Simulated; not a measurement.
# PbS: energies, forces and stress near the listed structure, part 2 of 2

A set of self-consistent runs on PbS under moves of single atoms, further strains and shifts, distortions that keep the symmetry, to map its energy surface near the listed cell.

DFT PBE, scalar-relativistic, plane waves, PAW. Earlier steps stand in the parts before.

## Step 5: A distortion that keeps the symmetry

What differs from the listed cell: strain xx, yy, zz, yz, xz, xy = -5.1, -6.7, +3.1, +0.0, +0.0, +0.0 %; atoms moved by 0.15 Å root mean square, at most 0.21 Å.

input.yaml

```yaml
crystal:
  lattice:
    - [1.9743950957, -5.5883222379, 0.0]
    - [1.9743950957, 5.5883222379, 0.0]
    - [0.0, 0.0, 4.4119370959]
  atoms:
    - { symbol: Pb, position: [0.873695844, 0.126304156, 0.75] }
    - { symbol: Pb, position: [0.126304156, 0.873695844, 0.25] }
    - { symbol: S, position: [0.6280195512, 0.3719804488, 0.75] }
    - { symbol: S, position: [0.3719804488, 0.6280195512, 0.25] }
basis:
  ecutwfc: 420
kpoints:
  mp_grid: { grid: [8, 8, 6] }
hamiltonian:
  xc: pbe
scf:
  occupations: { method: gaussian, width: 0.02 }
output:
  forces: true
  stress: true
  eigenvalues: true
```

Run with:

```bash
$ dft run input.yaml --threads 1 --pin off --max-ram 1331MiB --backend cpu --events-out ev --progress --plain --runs-dir out
```

Log:

```text
Warning: RAYON_NUM_THREADS=1 ignored (pool sized by the plan → 1); use --threads N
Engine: dft, x86_64-unknown-linux-gnu
Pseudopotentials: kind: paw
Pseudopotential: Pb, paw, valence charge 14, recommended cutoff 420 eV (normal), Pb.paw
Pseudopotential: S, paw, valence charge 6, recommended cutoff 420 eV (normal), S.paw
Functional definition: PBE
  parameter kappa = 0.804
  parameter beta = 0.06672455060314922
  exchange = pbe_x(kappa = kappa, mu = beta*pi^2/3)
  correlation = pbe_c(beta = beta)
Crystal: 4 atoms, lattice volume = 97.359 Å³
Basis set: ecut = 420 eV, 1883 PW (Γ), exchange–correlation on 80×80×60 points (8 copies of the dense FFT grid, shifted against one another)
Bands: 24, of which v1, the nominal top of the filled ones, is band 20 counted from 1 (19 counted from 0)
Symmetry: 8 space group operations
Space group: Cmcm (ITA 63), of the structure as read, at distance tolerance 4.6e-5 Å
k-points: 84 of 384
Non-local potential: Pb, projectors of the file, l = 0: 2, l = 1: 2, l = 2: 2, l = 3: 2
Non-local potential: S, projectors of the file, l = 0: 2, l = 1: 2, l = 2: 2
PAW form: soft (Blöchl's): semilocal exchange-correlation on the pseudo side does not see the compensation charge
PAW one-centre angular grid: Pb, 590 points (default); XC on 64 Gauss nodes
PAW one-centre angular grid: S, 110 points (default); XC on 64 Gauss nodes
Initial density: superposition of atomic densities (neutral atoms: chi_scale 0, normalization atom), corrected by the library's trained network
Initial wavefunctions: pseudopotential atomic-orbital guess
Functional: x = pbe(κ = 0.804, μ = 0.2195149727645171), c = pbe(β = 0.06672455060314922)
SCF iter   1: F=—  HF=-25618.799393 eV  |F-HF|=—  |Δ(HF+E_count)|=         —  Δρ=1.17e-3  dr2=1.50e-3  ethr=1.77e-3  ⟨swp⟩=7.3  Hψ=10227  notcnv=0
preconditioner: auto → Resta (q_TF=auto, 2.352 Å⁻¹)  ε∞=3.9  [insulator: Δε(μ)=0.829 eV  Ē_g=14.068 eV  σ=0.020 eV  W_gap=1.00  n_scr=26 (ndim 8)  ℏωp=23.8 eV  f_vac=0.000  D(μ)=0.00/eV (n_scr^D=0)  ε∞_Penn≈3.9]
SCF iter   2: F=—  HF=-25618.796905 eV  |F-HF|=—  |Δ(HF+E_count)|=   2.49e-3  Δρ=6.70e-4  dr2=4.79e-4  ethr=3.74e-6  ⟨swp⟩=2.1  Hψ=4572  notcnv=0
SCF iter   3: F=—  HF=-25618.796994 eV  |F-HF|=—  |Δ(HF+E_count)|=   8.96e-5  Δρ=2.33e-4  dr2=3.96e-5  ethr=1.20e-6  ⟨swp⟩=2.0  Hψ=3649  notcnv=0
SCF iter   4: F=—  HF=-25618.796941 eV  |F-HF|=—  |Δ(HF+E_count)|=   5.28e-5  Δρ=9.57e-5  dr2=6.89e-6  ethr=9.91e-8  ⟨swp⟩=2.8  Hψ=3734  notcnv=0
SCF iter   5: F=—  HF=-25618.796942 eV  |F-HF|=—  |Δ(HF+E_count)|=   2.37e-7  Δρ=1.18e-5  dr2=1.57e-7  ethr=1.72e-8  ⟨swp⟩=2.0  Hψ=3579  notcnv=0
SCF iter   6: F=-25618.796942 eV  HF=-25618.796942 eV  |F-HF|=8.37e-10  |Δ(HF+E_count)|=   8.56e-8  Δρ=3.71e-6  dr2=1.22e-8  ethr=2.50e-10  ⟨swp⟩=5.4  Hψ=8653  notcnv=0
SCF 1 converged in 6 iterations: F = -25618.796942 eV  dr2 = 1.22e-8
SCF converged after 6 iterations
Free energy (F): -25618.796942 eV
Harris-Foulkes:  -25618.796942 eV  (|F-HF|=8.37e-10)
Internal energy: -25618.796942 eV  (E = F + TS)
E sigma→0 (E₀):  -25618.796942 eV
Fermi energy:    9.407468 eV
--- Per-component energies (eV) ---
  E_band       = -77.769406
  E_kinetic    = 789.503146
  E_local      = -2322.409329  (includes V_loc(G=0)·N_el)
  E_nonlocal   = 757.441273
  E_hartree    = 906.155236
  E_xc         = -637.545612
  E_vxc        = -441.791951  (∫ρ·V_xc dr)
  E_paw        = -22008.046110  (= ΣΔE_a)
  E_vpaw       = -672.827527  (= ΣTr[D̂ρ^β])
  E_aug_tail   = 0.000100  (compensation charges beyond the density's cutoff)
  E_ewald      = -3103.895646
  E_smearing   = -0.000000  (= −TS)
  E_closure    = -0.000000  (closes the sum)
  Σ components = -25618.796942   (vs F -25618.796942, Δ=0.00e0)
--- Forces (eV/Å), atoms counted from 1 ---
  atom   1  Pb     0.00000000     0.05837156    -0.00000000
  atom   2  Pb    -0.00000000    -0.05837156     0.00000000
  atom   3  S     -0.00000000    -0.25880479    -0.00000000
  atom   4  S      0.00000000     0.25880479     0.00000000
  max |Σ_I F_I| component: 5.55e-17 eV/Å
--- Stress (GPa, compression-positive) ---
        4.750727      -0.000000       0.000000
       -0.000000       3.893225      -0.000000
        0.000000      -0.000000       3.057779
  P = ⅓ Tr σ = 3.9006 GPa (39.006 kbar)
--- Band table (eV; the first three rows and the last of 84) ---
  k-point 0: bands = ["-7.7312", "-7.6371", "-7.6336", "-7.5977", "-7.5390", "-7.5384", "-7.5319", "-7.5318", "-7.5187", "-7.4427", "-4.5565", "-2.4844", "2.1762", "2.9166", "4.0052", "5.1308", "6.8347", "6.9750", "7.0019", "7.7276", "13.1348", "13.6706", "14.1236", "14.3078"]
  k-point 1: bands = ["-7.7125", "-7.6338", "-7.6308", "-7.5879", "-7.5591", "-7.5589", "-7.5187", "-7.5162", "-7.5159", "-7.4566", "-4.3997", "-2.5230", "1.5661", "2.4643", "4.1963", "5.9120", "7.0096", "7.1680", "7.4467", "7.5518", "12.9057", "13.2329", "13.4083", "13.6443"]
  k-point 2: bands = ["-7.6764", "-7.6377", "-7.6020", "-7.5793", "-7.5792", "-7.5646", "-7.5265", "-7.5047", "-7.5045", "-7.4920", "-3.9519", "-2.7619", "0.8942", "1.6084", "4.7393", "6.3087", "7.4382", "7.5544", "7.9824", "8.4014", "11.5594", "11.8733", "12.2473", "12.4002"]
  k-point 83: bands = ["-7.6538", "-7.6538", "-7.5582", "-7.5582", "-7.5556", "-7.5556", "-7.5295", "-7.5295", "-7.5175", "-7.5175", "-3.1757", "-3.1757", "0.1785", "0.1785", "7.5733", "7.5733", "7.7880", "7.7880", "8.6165", "8.6165", "10.2450", "10.2450", "12.4519", "12.4519"]
```

It took 20 s on 1 thread of an x86-64 CPU, shared host; peak memory 0.48 GiB.

## Step 6: A distortion of lower symmetry

What differs from the listed cell: strain xx, yy, zz, yz, xz, xy = +0.1, +1.4, +2.0, +0.0, +0.0, +6.0 %; atoms moved by 0.15 Å root mean square, at most 0.19 Å.

input.yaml

```yaml
crystal:
  lattice:
    - [1.7231580221, -5.9489998611, 0.0]
    - [2.4421136459, 6.1985941845, 0.0]
    - [0.0, 0.0, 4.3661055687]
  atoms:
    - { symbol: Pb, position: [0.9098505478, 0.1588801147, 0.75] }
    - { symbol: Pb, position: [0.0920439384, 0.8216781947, 0.25] }
    - { symbol: S, position: [0.658804268, 0.3889720466, 0.75] }
    - { symbol: S, position: [0.3393012458, 0.6304696439, 0.25] }
basis:
  ecutwfc: 420
kpoints:
  mp_grid: { grid: [8, 8, 6] }
hamiltonian:
  xc: pbe
scf:
  occupations: { method: gaussian, width: 0.02 }
output:
  forces: true
  stress: true
  eigenvalues: true
  populations: true
  write_density: true
  write_potential: true
  elf: true
  volumetric_format: npy
```

Run with:

```bash
$ dft run input.yaml --threads 1 --pin off --max-ram 1331MiB --backend cpu --events-out ev --progress --plain --runs-dir out
```

Log:

```text
Warning: RAYON_NUM_THREADS=1 ignored (pool sized by the plan → 1); use --threads N
[... 9 set-up lines as earlier in the session ...]
Crystal: 4 atoms, lattice volume = 110.066 Å³
Basis set: ecut = 420 eV, 2127 PW (Γ), exchange–correlation on 90×90×60 points (8 copies of the dense FFT grid, shifted against one another)
Bands: 24, of which v1, the nominal top of the filled ones, is band 20 counted from 1 (19 counted from 0)
[... 1 set-up line as earlier in the session ...]
Space group: Pm (ITA 6), of the structure as read, at distance tolerance 4.8e-5 Å
k-points: 136 of 384 (time reversal used)
[... 8 set-up lines as earlier in the session ...]
SCF iter   1: F=—  HF=-25618.873515 eV  |F-HF|=—  |Δ(HF+E_count)|=         —  Δρ=1.26e-3  dr2=3.64e-3  ethr=1.77e-3  ⟨swp⟩=7.2  Hψ=16552  notcnv=0
preconditioner: auto → Resta (q_TF=auto, 2.305 Å⁻¹)  ε∞=3.6  [insulator: Δε(μ)=0.993 eV  Ē_g=13.841 eV  σ=0.020 eV  W_gap=1.00  n_scr=26 (ndim 8)  ℏωp=22.4 eV  f_vac=0.000  D(μ)=0.00/eV (n_scr^D=0)  ε∞_Penn≈3.6]
SCF iter   2: F=—  HF=-25618.870849 eV  |F-HF|=—  |Δ(HF+E_count)|=   2.67e-3  Δρ=6.49e-4  dr2=7.09e-4  ethr=9.09e-6  ⟨swp⟩=2.2  Hψ=7360  notcnv=0
SCF iter   3: F=—  HF=-25618.870880 eV  |F-HF|=—  |Δ(HF+E_count)|=   3.12e-5  Δρ=2.08e-4  dr2=7.14e-5  ethr=1.77e-6  ⟨swp⟩=2.0  Hψ=4417  notcnv=0
SCF iter   4: F=—  HF=-25618.870857 eV  |F-HF|=—  |Δ(HF+E_count)|=   2.32e-5  Δρ=6.35e-5  dr2=6.09e-6  ethr=1.79e-7  ⟨swp⟩=2.2  Hψ=4468  notcnv=0
SCF iter   5: F=—  HF=-25618.870859 eV  |F-HF|=—  |Δ(HF+E_count)|=   2.13e-6  Δρ=1.97e-5  dr2=5.92e-7  ethr=1.52e-8  ⟨swp⟩=2.0  Hψ=4584  notcnv=0
SCF iter   6: F=-25618.870859 eV  HF=-25618.870859 eV  |F-HF|=1.42e-8  |Δ(HF+E_count)|=   2.38e-7  Δρ=6.47e-6  dr2=6.66e-8  ethr=2.50e-10  ⟨swp⟩=11.3  Hψ=26779  notcnv=0
SCF 1 converged in 6 iterations: F = -25618.870859 eV  dr2 = 6.66e-8
SCF converged after 6 iterations
Free energy (F): -25618.870859 eV
Harris-Foulkes:  -25618.870859 eV  (|F-HF|=1.42e-8)
Internal energy: -25618.870859 eV  (E = F + TS)
E sigma→0 (E₀):  -25618.870859 eV
Fermi energy:    7.845371 eV
--- Per-component energies (eV) ---
  E_band       = -138.706958
  E_kinetic    = 785.733550
  E_local      = -2558.175090  (includes V_loc(G=0)·N_el)
  E_nonlocal   = 757.103516
  E_hartree    = 994.406709
  E_xc         = -635.491918
  E_vxc        = -438.988184  (∫ρ·V_xc dr)
  E_paw        = -22008.222101  (= ΣΔE_a)
  E_vpaw       = -673.192638  (= ΣTr[D̂ρ^β])
  E_aug_tail   = 0.000102  (compensation charges beyond the density's cutoff)
  E_ewald      = -2954.225627
  E_smearing   = -0.000000  (= −TS)
  E_closure    = 0.000000  (closes the sum)
  Σ components = -25618.870859   (vs F -25618.870859, Δ=0.00e0)
--- Forces (eV/Å), atoms counted from 1 ---
  atom   1  Pb     0.13240947     0.33040488     0.00000000
  atom   2  Pb     0.01484206     0.36108163     0.00000000
  atom   3  S     -0.42494728    -0.30433614     0.00000000
  atom   4  S      0.27769394    -0.38715281     0.00000000
  max |Σ_I F_I| component: 2.45e-6 eV/Å
--- Stress (GPa, compression-positive) ---
        0.226283      -0.653614       0.000000
       -0.653614      -0.465891       0.000000
        0.000000       0.000000      -0.254394
  P = ⅓ Tr σ = -0.1647 GPa (-1.647 kbar)
--- Band table (eV; the first three rows and the last of 136) ---
  k-point 0: bands = ["-9.4176", "-9.3904", "-9.3614", "-9.3504", "-9.3480", "-9.0888", "-9.0163", "-8.9903", "-8.9731", "-8.9590", "-5.6633", "-4.0392", "0.2915", "1.2477", "3.1103", "4.1883", "5.0520", "5.5897", "5.6863", "6.5045", "11.2956", "11.4983", "12.0845", "12.4408"]
  k-point 1: bands = ["-9.4111", "-9.3834", "-9.3638", "-9.3524", "-9.3497", "-9.0854", "-9.0105", "-8.9949", "-8.9718", "-8.9640", "-5.5160", "-4.0313", "-0.0917", "0.8540", "3.2304", "4.6529", "5.2056", "5.8590", "5.9520", "6.3383", "10.9471", "11.2094", "11.2778", "11.6396"]
  k-point 2: bands = ["-9.4022", "-9.3716", "-9.3659", "-9.3589", "-9.3466", "-9.0790", "-9.0096", "-8.9942", "-8.9740", "-8.9682", "-5.1120", "-4.1224", "-0.6299", "0.0711", "3.7010", "5.1270", "5.6183", "5.8074", "6.5244", "6.8061", "9.5448", "9.8166", "10.5521", "11.2213"]
  k-point 135: bands = ["-9.3974", "-9.3739", "-9.3706", "-9.3559", "-9.3414", "-9.0641", "-9.0164", "-8.9884", "-8.9777", "-8.9652", "-4.6481", "-4.3112", "-1.0616", "-0.8619", "5.6356", "5.9296", "5.9816", "6.2177", "6.6084", "7.1513", "8.4107", "8.6072", "10.1470", "10.4817"]
--- Löwdin populations: 4 sites ---
  site symbol       q [e]
     0     Pb     13.4377
     1     Pb     13.5031
     2      S      6.4817
     3      S      6.4518
  spilling = 0.003142 (of n_electrons = 40.000000)
```

Wall time 73 s (1 thread of an x86-64 CPU, shared host); peak memory 0.56 GiB.

Site by site:

| atom | Löwdin electrons |
| --- | --- |
| Pb1 | 13.44 |
| Pb2 | 13.50 |
| S3 | 6.48 |
| S4 | 6.45 |

Density in a lattice plane of the grid's cell (edges 6.19 and 6.66 Å, at 0.250 of the third edge), which holds Pb and S.

Ten even steps from ' ' (0.02 e/Å³) to '@' (8.87 e/Å³):
```
    ..::====::..                            
  ::==##**==..                              
::++@@@@**::                                
++@@@@**::          ....                  ::
####++::        ........                ..==
==--..        ..    ....              ..::==
..        ....      ..                ..::::
          ..      ..                    ..  
        ....  ....                          
        ......                              
        ..                                  
                                            
                                            
                                            
                                            
                                            
                                            
                                            
                                            
        ..::::..                            
```
Columns run along the first of these edges and rows up along the second, over one cell in 22 and 20 even steps from the bottom left corner. Atoms in the plane (fractional): Pb at (0.09, 0.82), S at (0.34, 0.63).

ELF in the same plane.

Ten even steps from '0' (0.01) to '9' (0.88):
```
5553123432246776421013
5410014323688887520135
4100033257999997410355
1000333689999986202454
0013337987799973013542
1233479832699840134432
4324897104998510234443
3248972038985101234444
2479853599851001233332
3799888998410001222211
6899999873000001111112
7899997520000000000014
7888763100000000000025
6665310000000000000124
3321000001100000000122
1100001222210000000011
0000134443210000000000
0013454443310000000000
0245555543210111110000
3555444443112444321000
```
Columns run along the first of these edges and rows up along the second, over one cell in 22 and 20 even steps from the bottom left corner. Atoms in the plane (fractional): Pb at (0.09, 0.82), S at (0.34, 0.63).

Both are smooth fields of the valence electrons: close to the nuclei they are not physical.

The highest ELF values outside the cores: 0.89 in the shell around S, 0.9 Å from S; 0.52 beside Pb, off the lines to its neighbours, 1.3 Å from Pb.

## Step 7: A change within a subgroup

Against the listed cell: strain xx, yy, zz, yz, xz, xy = -1.2, +2.1, -0.7, -0.3, -0.3, +0.3 %; atoms moved by 0.15 Å root mean square, at most 0.18 Å.

input.yaml

```yaml
crystal:
  lattice:
    - [2.0366325525, -6.1081623292, 0.0126808683]
    - [2.071981204, 6.1204340501, -0.0237462166]
    - [-0.0113829937, -0.0130091357, 4.2510346286]
  atoms:
    - { symbol: Pb, position: [0.8724000058, 0.1221349656, 0.7117385795] }
    - { symbol: Pb, position: [0.1275999942, 0.8778650344, 0.2882614205] }
    - { symbol: S, position: [0.6554628452, 0.360903391, 0.7248034903] }
    - { symbol: S, position: [0.3445371548, 0.639096609, 0.2751965097] }
basis:
  ecutwfc: 420
kpoints:
  mp_grid: { grid: [8, 8, 6] }
hamiltonian:
  xc: pbe
scf:
  occupations: { method: gaussian, width: 0.02 }
output:
  forces: true
  stress: true
  eigenvalues: true
  populations: true
```

Run with:

```bash
$ dft run input.yaml --threads 1 --pin off --max-ram 1331MiB --backend cpu --events-out ev --progress --plain --runs-dir out
```

Log:

```text
Warning: RAYON_NUM_THREADS=1 ignored (pool sized by the plan → 1); use --threads N
[... 9 set-up lines as earlier in the session ...]
Crystal: 4 atoms, lattice volume = 106.789 Å³
Basis set: ecut = 420 eV, 2071 PW (Γ), exchange–correlation on 90×90×60 points (8 copies of the dense FFT grid, shifted against one another)
Bands: 24, of which v1, the nominal top of the filled ones, is band 20 counted from 1 (19 counted from 0)
[... 1 set-up line as earlier in the session ...]
Space group: P-1 (ITA 2), of the structure as read, at distance tolerance 4.7e-5 Å
k-points: 196 of 384
[... 8 set-up lines as earlier in the session ...]
SCF iter   1: F=—  HF=-25618.844849 eV  |F-HF|=—  |Δ(HF+E_count)|=         —  Δρ=1.07e-3  dr2=1.23e-3  ethr=1.77e-3  ⟨swp⟩=7.3  Hψ=24126  notcnv=0
preconditioner: auto → Resta (q_TF=auto, 2.316 Å⁻¹)  ε∞=3.6  [insulator: Δε(μ)=0.819 eV  Ē_g=13.969 eV  σ=0.020 eV  W_gap=1.00  n_scr=26 (ndim 8)  ℏωp=22.7 eV  f_vac=0.000  D(μ)=0.00/eV (n_scr^D=0)  ε∞_Penn≈3.6]
SCF iter   2: F=—  HF=-25618.842910 eV  |F-HF|=—  |Δ(HF+E_count)|=   1.94e-3  Δρ=6.07e-4  dr2=3.50e-4  ethr=3.08e-6  ⟨swp⟩=2.1  Hψ=10598  notcnv=0
SCF iter   3: F=—  HF=-25618.843120 eV  |F-HF|=—  |Δ(HF+E_count)|=   2.10e-4  Δρ=1.99e-4  dr2=4.17e-5  ethr=8.74e-7  ⟨swp⟩=3.0  Hψ=8616  notcnv=0
SCF iter   4: F=—  HF=-25618.843142 eV  |F-HF|=—  |Δ(HF+E_count)|=   2.23e-5  Δρ=7.49e-5  dr2=6.29e-6  ethr=1.04e-7  ⟨swp⟩=2.0  Hψ=6313  notcnv=0
SCF iter   5: F=—  HF=-25618.843145 eV  |F-HF|=—  |Δ(HF+E_count)|=   2.77e-6  Δρ=2.10e-5  dr2=6.54e-7  ethr=1.57e-8  ⟨swp⟩=3.0  Hψ=8608  notcnv=0
SCF iter   6: F=-25618.843145 eV  HF=-25618.843145 eV  |F-HF|=4.31e-9  |Δ(HF+E_count)|=   1.36e-7  Δρ=4.90e-6  dr2=4.66e-8  ethr=2.50e-10  ⟨swp⟩=6.4  Hψ=23299  notcnv=0
SCF 1 converged in 6 iterations: F = -25618.843145 eV  dr2 = 4.66e-8
SCF converged after 6 iterations
Free energy (F): -25618.843145 eV
Harris-Foulkes:  -25618.843145 eV  (|F-HF|=4.31e-9)
Internal energy: -25618.843145 eV  (E = F + TS)
E sigma→0 (E₀):  -25618.843145 eV
Fermi energy:    7.897136 eV
--- Per-component energies (eV) ---
  E_band       = -125.277801
  E_kinetic    = 788.196509
  E_local      = -2535.812834  (includes V_loc(G=0)·N_el)
  E_nonlocal   = 757.357944
  E_hartree    = 989.749869
  E_xc         = -636.171130
  E_vxc        = -439.979962  (∫ρ·V_xc dr)
  E_paw        = -22009.066182  (= ΣΔE_a)
  E_vpaw       = -674.536148  (= ΣTr[D̂ρ^β])
  E_aug_tail   = 0.000100  (compensation charges beyond the density's cutoff)
  E_ewald      = -2973.097421
  E_smearing   = -0.000000  (= −TS)
  E_closure    = 0.000000  (closes the sum)
  Σ components = -25618.843145   (vs F -25618.843145, Δ=0.00e0)
--- Forces (eV/Å), atoms counted from 1 ---
  atom   1  Pb     0.00200477     0.29458110     0.37893586
  atom   2  Pb    -0.00200477    -0.29458110    -0.37893586
  atom   3  S     -0.09120857    -0.10974196     0.44747567
  atom   4  S      0.09120857     0.10974196    -0.44747567
  max |Σ_I F_I| component: 0.00e0 eV/Å
--- Stress (GPa, compression-positive) ---
        2.879157      -0.296352       0.017299
       -0.296352      -0.759167       0.648085
        0.017299       0.648085       2.985792
  P = ⅓ Tr σ = 1.7019 GPa (17.019 kbar)
--- Band table (eV; the first three rows and the last of 196) ---
  k-point 0: bands = ["-8.9253", "-8.8846", "-8.8132", "-8.8034", "-8.7945", "-8.7898", "-8.7745", "-8.7655", "-8.7470", "-8.7209", "-5.5271", "-3.8687", "0.8728", "1.5107", "3.3729", "4.7455", "5.0996", "5.7126", "6.0600", "7.0790", "11.6528", "11.6735", "12.5248", "12.8332"]
  k-point 1: bands = ["-8.9110", "-8.8831", "-8.8093", "-8.8027", "-8.7997", "-8.7835", "-8.7803", "-8.7625", "-8.7445", "-8.7299", "-5.3834", "-3.8465", "0.4237", "1.1945", "3.4427", "5.1737", "5.2840", "5.8817", "6.4270", "6.9202", "11.1186", "11.5903", "11.8587", "12.0694"]
  k-point 2: bands = ["-8.8901", "-8.8735", "-8.8177", "-8.8006", "-8.7961", "-8.7878", "-8.7669", "-8.7583", "-8.7501", "-8.7418", "-5.0058", "-3.8761", "-0.2405", "0.4930", "3.8463", "5.5718", "5.7448", "6.2459", "6.8405", "7.1529", "10.0442", "10.1960", "10.7891", "11.5695"]
  k-point 195: bands = ["-8.9328", "-8.8400", "-8.8059", "-8.7996", "-8.7923", "-8.7790", "-8.7716", "-8.7536", "-8.7430", "-8.7421", "-4.5579", "-4.0902", "-0.8305", "-0.1808", "5.8884", "5.9566", "6.3773", "6.5015", "6.8359", "7.2314", "9.0706", "9.1968", "10.4551", "10.6520"]
--- Löwdin populations: 4 sites ---
  site symbol       q [e]
     0     Pb     13.4842
     1     Pb     13.4842
     2      S      6.4490
     3      S      6.4490
  spilling = 0.003341 (of n_electrons = 40.000000)
```

Wall time 62 s (1 thread of an x86-64 CPU, shared host); peak memory 0.63 GiB.

By site:

| atom | Löwdin electrons |
| --- | --- |
| Pb1 | 13.48 |
| Pb2 | 13.48 |
| S3 | 6.45 |
| S4 | 6.45 |

## Step 8: All points side by side

This closing draws on all 2 parts.

| step | case | energy (meV/atom) | pressure (GPa) | largest force (eV/Å) | gap on the mesh (eV) |
| --- | --- | --- | --- | --- | --- |
| 2 | a change within the space group | +0.0 | 10.0 | 2.38 | 1.25 |
| 4 | one atom moved | -169.7 | 1.1 | 0.17 | 1.22 |
| 5 | a distortion that keeps the symmetry | -125.3 | 3.9 | 0.26 | 0.82 |
| 6 | a distortion of lower symmetry | -143.8 | -0.2 | 0.52 | 0.95 |
| 7 | a change within a subgroup | -136.9 | 1.7 | 0.48 | 0.81 |

Energies are counted from step 2, with the smearing taken to zero. 

What this shows: Among the distorted cells of the listed formula and level the largest force, 2.38 eV/Å, comes in step 2, shared by 2 atoms. Among the distorted cells of the listed formula and level the gap runs from 0.81 eV to 1.25 eV. These runs have no spin-orbit coupling; with Pb it would split and shift bands.

These are semilocal Kohn-Sham gaps, which aren't the measured quantity. Such gaps usually fall short of the measured ones; spin-orbit coupling, left out here, narrows gaps with Pb, so the two errors partly cancel.
